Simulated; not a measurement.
**Molecular dynamics of TiCu$_{3}$P$_{4}$O$_{16}$**

The input (input.yaml):

```yaml
accuracy: low
crystal:
  lattice:
    - [5.189174, 0.0, 0.0]
    - [0.0, 6.138736, 0.0]
    - [-0.143712, 0.0, 10.069897]
  atoms:
    - { symbol: Ti, position: [0.959948, 0.0, 0.718515] }
    - { symbol: Cu, position: [0.123485, 0.5, 0.308738] }
    - { symbol: Cu, position: [0.38092, 0.5, 0.798076] }
    - { symbol: Cu, position: [0.625632, 0.0, 0.192921] }
    - { symbol: P, position: [0.077451, 0.0, 0.390711] }
    - { symbol: P, position: [0.403099, 0.0, 0.898301] }
    - { symbol: P, position: [0.566337, 0.5, 0.107604] }
    - { symbol: P, position: [0.939197, 0.5, 0.602015] }
    - { symbol: O, position: [0.122518, 0.0, 0.548821] }
    - { symbol: O, position: [0.22192, 0.200084, 0.327677] }
    - { symbol: O, position: [0.22192, 0.799916, 0.327677] }
    - { symbol: O, position: [0.240201, 0.5, 0.622513] }
    - { symbol: O, position: [0.267867, 0.5, 0.135456] }
    - { symbol: O, position: [0.237317, 0.192435, 0.829347] }
    - { symbol: O, position: [0.237317, 0.807565, 0.829347] }
    - { symbol: O, position: [0.37555, 0.0, 0.051786] }
    - { symbol: O, position: [0.597838, 0.5, 0.952317] }
    - { symbol: O, position: [0.716589, 0.69897, 0.172771] }
    - { symbol: O, position: [0.716589, 0.30103, 0.172771] }
    - { symbol: O, position: [0.691267, 0.0, 0.857084] }
    - { symbol: O, position: [0.777487, 0.0, 0.367788] }
    - { symbol: O, position: [0.809425, 0.707945, 0.669901] }
    - { symbol: O, position: [0.809425, 0.292055, 0.669901] }
    - { symbol: O, position: [0.880703, 0.5, 0.44796] }
basis:
  ecutwfc: 420.0
kpoints:
  mp_grid: { grid: [2, 2, 1] }
hamiltonian:
  xc: pbe
scf:
  occupations: { method: fermi_dirac, width: 0.05 }
  lower_state_search: "off"
md:
  timestep: 1
  n_steps: 90
  ensemble: nvt_nose_hoover
  temperature: 1200.0
  initial_velocities: maxwell_boltzmann
  seed: 12408
  nose_hoover: { tau: 50.0, chain_length: 3 }
```

Launched with:

```bash
$ dft run input.yaml --threads 1 --pin off --max-ram 3072MiB --backend cpu --events-out ev --progress --plain --runs-dir out
```

It starts from an unrelaxed structure (largest force component 1.13 eV/Å).

Output, in part (step lines):

```
md step     0: t =     0.00 fs  T =  1200.0 K  F+E_penalty+E_count = -34478.82478273 eV  E_kin = 3.567576 eV  conserved = -34475.25720676 eV  (13 SCF iters)
md step     1: t =     1.00 fs  T =  1194.1 K  F+E_penalty+E_count = -34478.80734890 eV  E_kin = 3.549967 eV  conserved = -34475.25738347 eV  (12 SCF iters)
md step     2: t =     2.00 fs  T =  1164.1 K  F+E_penalty+E_count = -34478.71803325 eV  E_kin = 3.460802 eV  conserved = -34475.25725552 eV  (12 SCF iters)
md step     3: t =     3.00 fs  T =  1111.2 K  F+E_penalty+E_count = -34478.56031470 eV  E_kin = 3.303711 eV  conserved = -34475.25673661 eV  (12 SCF iters)
md step     4: t =     4.00 fs  T =  1038.9 K  F+E_penalty+E_count = -34478.34395689 eV  E_kin = 3.088622 eV  conserved = -34475.25576327 eV  (13 SCF iters)
md step     5: t =     5.00 fs  T =   952.7 K  F+E_penalty+E_count = -34478.08580289 eV  E_kin = 2.832481 eV  conserved = -34475.25434351 eV  (5 SCF iters)
md step     6: t =     6.00 fs  T =   860.7 K  F+E_penalty+E_count = -34477.80941995 eV  E_kin = 2.558819 eV  conserved = -34475.25260774 eV  (5 SCF iters)
md step     7: t =     7.00 fs  T =   772.1 K  F+E_penalty+E_count = -34477.54287322 eV  E_kin = 2.295487 eV  conserved = -34475.25082898 eV  (5 SCF iters)
[... lines left out ...]
md step    90: t =    90.00 fs  T =  1000.7 K  F+E_penalty+E_count = -34476.70120367 eV  E_kin = 2.975189 eV  conserved = -34475.25277826 eV  (11 SCF iters)
```

The steps, from the saved trajectory:

```tsv
time (fs)	T (K)	potential energy less start (eV)	conserved less start (meV/atom)
0.0	1200	0.000	0.00
3.0	1111	0.264	0.02
6.0	861	1.015	0.19
9.0	641	1.678	0.36
12.0	620	1.750	0.27
15.0	716	1.480	0.11
18.0	753	1.395	0.07
21.0	680	1.650	0.15
24.0	568	2.019	0.26
27.0	532	2.164	0.30
30.0	625	1.933	0.24
33.0	781	1.530	0.14
36.0	890	1.289	0.11
39.0	895	1.365	0.14
42.0	817	1.686	0.21
45.0	734	2.013	0.28
48.0	719	2.131	0.28
51.0	771	2.046	0.22
54.0	832	1.941	0.17
57.0	829	2.024	0.16
60.0	754	2.314	0.26
63.0	701	2.530	0.35
66.0	765	2.393	0.32
69.0	916	1.998	0.18
72.0	1011	1.778	0.12
75.0	973	1.952	0.19
78.0	868	2.319	0.29
81.0	807	2.550	0.35
84.0	851	2.464	0.30
87.0	953	2.209	0.19
90.0	1001	2.124	0.18
```

All steps were run. The conserved energy stayed within 0.36 meV per atom of its start (net change 0.18 meV per atom), so the integration is sound. The mean temperature of the second half is 30 % below the set value. A run of 0.09 ps of so small a system gives no equilibrium averages. Limits of this set-up: coarse k mesh, odd electron count without spin, low accuracy level.

Mean squared displacements from the first frame to the last, about the centre of mass: Ti 0.06 Å², Cu 0.13 Å², P 0.04 Å², O 0.11 Å².

Last frame:

```xyz
24
Lattice="5.1892 0.0000 0.0000 0.0000 6.1387 0.0000 -0.1437 0.0000 10.0699" Properties=species:S:1:pos:R:3
Ti 4.910 0.212 7.101
Cu 0.855 3.065 3.365
Cu 1.558 3.143 8.330
Cu 3.083 -0.221 1.803
P 0.298 -0.076 3.789
P 2.061 0.156 8.864
P 2.917 2.956 1.075
P 4.904 3.176 6.237
O 0.373 0.281 5.370
O 0.791 1.160 3.056
O 1.247 4.875 3.464
O 1.235 3.122 6.491
O 1.409 3.057 1.510
O 1.182 1.206 7.969
O 1.221 5.093 8.158
O 1.930 0.131 0.281
O 2.766 2.612 9.621
O 3.710 4.266 1.283
O 3.469 1.815 2.084
O 3.542 -0.061 8.519
O 3.971 -0.346 3.501
O 4.459 4.459 6.709
O 4.265 1.867 6.694
O 4.715 3.127 4.764
```

Run time: 13 min on 1 thread of Arm Neoverse V1 (shared host), peak memory 0.74 GiB.
